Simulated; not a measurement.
# H4InNO: single points with varied inputs, part 2 of 2

Gaussian basis; the settings change from run to run. The steps go on from the part before.

**9. r2SCAN/STO-3G**

This run has rVV10 dispersion, relativity set to scalar.

File in.yaml:

```yaml
crystal:
  periodic: [false, false, false]
  atoms:
    - {symbol: N, position_ang: [-1.098783, 0.471839, -0.928735]}
    - {symbol: In, position_ang: [0.284198, 0.305679, 0.510005]}
    - {symbol: O, position_ang: [1.322556, -1.354188, 0.151499]}
    - {symbol: H, position_ang: [-1.323511, -0.354586, -1.461461]}
    - {symbol: H, position_ang: [-1.921445, 1.036919, -0.791943]}
    - {symbol: H, position_ang: [0.678590, 1.380110, 1.768491]}
    - {symbol: H, position_ang: [2.058395, -1.485764, 0.752145]}
basis:
  gaussian: {orbitals: STO-3G}
hamiltonian: {xc: {name: r2SCAN}, dispersion: rvv10, pseudopotentials: {relativity: scalar}}
output: {forces: true}
```

Run with:

```
> dft run in.yaml --threads 2 --pin off --events-out ev --progress --plain --max-ram 22528MiB --backend cpu
```

The program printed:

```text
Functional definition: r2SCAN+rVV10
  name "r2SCAN+rVV10"
  cite "Furness, Kaplan, Ning, Perdew & Sun, J. Phys. Chem. Lett. 11, 8208 (2020) doi:10.1021/acs.jpclett.0c02405"
  cite "Furness, Kaplan, Ning, Perdew & Sun, J. Phys. Chem. Lett. 11, 9248 (2020) doi:10.1021/acs.jpclett.0c03077"
  cite "Vydrov & Van Voorhis, J. Chem. Phys. 133, 244103 (2010) doi:10.1063/1.3521275"
  cite "Sabatini, Gorni & de Gironcoli, Phys. Rev. B 87, 041108(R) (2013) doi:10.1103/PhysRevB.87.041108"
  cite "Ning et al., Phys. Rev. B 106, 075422 (2022) doi:10.1103/PhysRevB.106.075422"
  parent "r2scan"
  parameter k0 = 0.174
  parameter k1 = 0.065
  parameter a1 = 4.9479
  exchange = r2scan_x(k0 = k0, k1 = k1, a1 = a1)
  correlation = r2scan_c + rvv10(11.95, 0.0093)
561 factors; integrals over basis functions are off by at most 4.2e-5 eV
mean field evaluation 1: about -160862.4460 eV, gradient 3.4e1 eV
mean field evaluation 2: about -160843.4420 eV, gradient 8.3e1 eV
mean field evaluation 4: about -160866.5334 eV, gradient 9.4e0 eV
mean field evaluation 8: about -160866.7819 eV, gradient 5.2e-1 eV
mean field -160866.78303485 eV, -5911.7452371089 hartree, gradient 5.5e-5 eV, S^2 0.000000; 0 other end points of the search recorded, 0 dependent functions left out
the calculation of the forces begins
reference -160866.78304079 eV, -5911.7452373271 hartree; 34, 34 occupied and 7, 7 virtual orbitals, 561 factors
Total energy: -160866.78304079 eV, -5911.7452373271 hartree
Relativity: scalar
Atom 0 at    -1.098783     0.471839    -0.928735 Å, force     4.286220     0.001765     2.986977 eV/Å
Atom 1 at     0.284198     0.305679     0.510005 Å, force    -0.235490     0.217271    -0.310892 eV/Å
Atom 2 at     1.322556    -1.354188     0.151499 Å, force    -3.912195     1.551609    -2.577072 eV/Å
Atom 3 at    -1.323511    -0.354586    -1.461461 Å, force    -0.695043    -1.196893    -0.954599 eV/Å
Atom 4 at    -1.921445     1.036919    -0.791943 Å, force    -1.474452     0.759514     0.029817 eV/Å
Atom 5 at     0.678590     1.380110     1.768491 Å, force    -0.545389    -1.371963    -1.693000 eV/Å
Atom 6 at     2.058395    -1.485764     0.752145 Å, force     2.576349     0.038697     2.518769 eV/Å
Dipole moment:    -0.086234    -0.005639     0.154030 e Å
```

Run time: 2 s. Hardware: 2 threads of AMD EPYC 7R13, shared host.

Largest force 5.224 eV/Å, dipole 0.85 D.

**10. revPBE0/def2-SVP**

This run has multiplicity 3, coordinates scaled by 0.92, a point charge of 0.50 e beside it, D3(BJ) with three-body dispersion, high accuracy, the search for lower states set to full.

File in.yaml:

```yaml
crystal:
  periodic: [false, false, false]
  atoms:
    - {symbol: N, position_ang: [-1.010880, 0.434092, -0.854437]}
    - {symbol: In, position_ang: [0.261462, 0.281225, 0.469204]}
    - {symbol: O, position_ang: [1.216752, -1.245853, 0.139379]}
    - {symbol: H, position_ang: [-1.217630, -0.326220, -1.344544]}
    - {symbol: H, position_ang: [-1.767729, 0.953966, -0.728587]}
    - {symbol: H, position_ang: [0.624302, 1.269702, 1.627012]}
    - {symbol: H, position_ang: [1.893723, -1.366903, 0.691973]}
basis:
  gaussian: {orbitals: def2-SVP, point_charges: [{charge: 0.50, position_ang: [6.084, -0.936, 0.567]}]}
magnetization: {spin_polarized: true, initial_magnetization: 2}
hamiltonian: {xc: {name: revPBE0}, dispersion: d3bjatm}
accuracy: high
scf: {lower_state_search: full}
```

Same command.

The program printed:

```text
Functional definition: revPBE0
  name "revPBE0"
  cite "Zhang & Yang, Phys. Rev. Lett. 80, 890 (1998) doi:10.1103/PhysRevLett.80.890"
  cite "Adamo & Barone, J. Chem. Phys. 110, 6158 (1999) doi:10.1063/1.478522"
  cite "Perdew, Burke & Ernzerhof, Phys. Rev. Lett. 77, 3865 (1996) doi:10.1103/PhysRevLett.77.3865"
  parameter a = 0.25
  parameter kappa = 1.245
  parameter beta = 0.06672455060314922
  exchange = (1 - a)*pbe_x(kappa = kappa, mu = beta*pi^2/3) + a*exact_x
  correlation = pbe_c(beta = beta)
1780 factors; integrals over basis functions are off by at most 3.5e-9 eV
mean field evaluation 1: about -8750.7693 eV, gradient 5.6e1 eV
mean field evaluation 2: about -8750.9400 eV, gradient 5.6e1 eV
mean field evaluation 4: about -8762.9860 eV, gradient 9.2e0 eV
mean field evaluation 8: about -8764.5455 eV, gradient 5.8e0 eV
mean field evaluation 16: about -8765.3850 eV, gradient 1.2e-1 eV
mean field evaluation 32: about -8764.6525 eV, gradient 4.2e0 eV
mean field evaluation 64: about -8763.3946 eV, gradient 4.0e0 eV
mean field evaluation 96: about -8765.3822 eV, gradient 5.9e-1 eV
mean field evaluation 128: about -8765.3853 eV, gradient 5.8e-8 eV
mean field evaluation 160: about -8765.3853 eV, gradient 9.2e-5 eV
mean field evaluation 192: about -8765.3853 eV, gradient 3.2e-3 eV
mean field evaluation 224: about -8764.6456 eV, gradient 9.5e0 eV
mean field evaluation 256: about -8765.3853 eV, gradient 3.9e-6 eV
mean field evaluation 288: about -8765.3853 eV, gradient 2.6e-4 eV
mean field -8765.38531442 eV, -322.1219689135 hartree, gradient 4.2e-8 eV, S^2 2.006925; 11 other end points of the search recorded, 0 dependent functions left out
reference -8765.38531865 eV, -322.1219690688 hartree; 21, 19 occupied and 53, 55 virtual orbitals, 1780 factors
Total energy: -8765.60039917 eV, -322.1298731320 hartree
```

Run time: 29 s. Hardware: 2 threads of AMD EPYC 7R13, shared host; peak memory 0.5 GiB.

⟨S²⟩ 2.007.

**11. All runs side by side**

```
               level  charge  multiplicity              geometry  functions  energy (eV)   time
LC-wPBE/x2c-TZVPPall       0             1               relaxed        178  -163623.985  2.9 s
    BCCD(T)/def2-SVP       0             3               relaxed         74    -8736.990   66 s
      HSE06/def2-SVP       1             2               relaxed         74    -8759.818  8.5 s
 PBE-QIDH/def2-TZVPD       0             1  shaken, point charge        169    -8767.545  3.6 s
 B97M-V/x2c-TZVPPall       0             3               relaxed        178  -163604.880   39 s
 PBEsol/ANO-RCC-VTZP       0             3               relaxed        184  -155648.416   30 s
   B3LYP/def2-mTZVPP       0             1               relaxed        104    -8779.781  2.3 s
       r2SCAN/STO-3G       0             1               relaxed         41  -160866.783    2 s
    revPBE0/def2-SVP       0             3  scaled, point charge         74    -8765.600   29 s
```

**12. Results**

The summary covers parts 1 to 2.

| quantity | value |
| --- | --- |
| runs | 9 |
| quickest | r2SCAN/STO-3G, 2 s |
| slowest | BCCD(T)/def2-SVP, 66 s |
| spread of total energies, same state and geometry | 154844.2 eV |
| dipole, same state and geometry | 0.85 to 1.96 D |

What this shows: Run time spans a factor of 33, from r2SCAN/STO-3G to BCCD(T)/def2-SVP. The jobs differ in tasks and options as well as level. The totals spread over 154844 eV; they can't be compared across methods or bases. At the PBE0-D4/def2-TZVP geometry and in the same state, runs without warnings or point charges leave forces up to 5.22 eV/Å (r2SCAN/STO-3G).
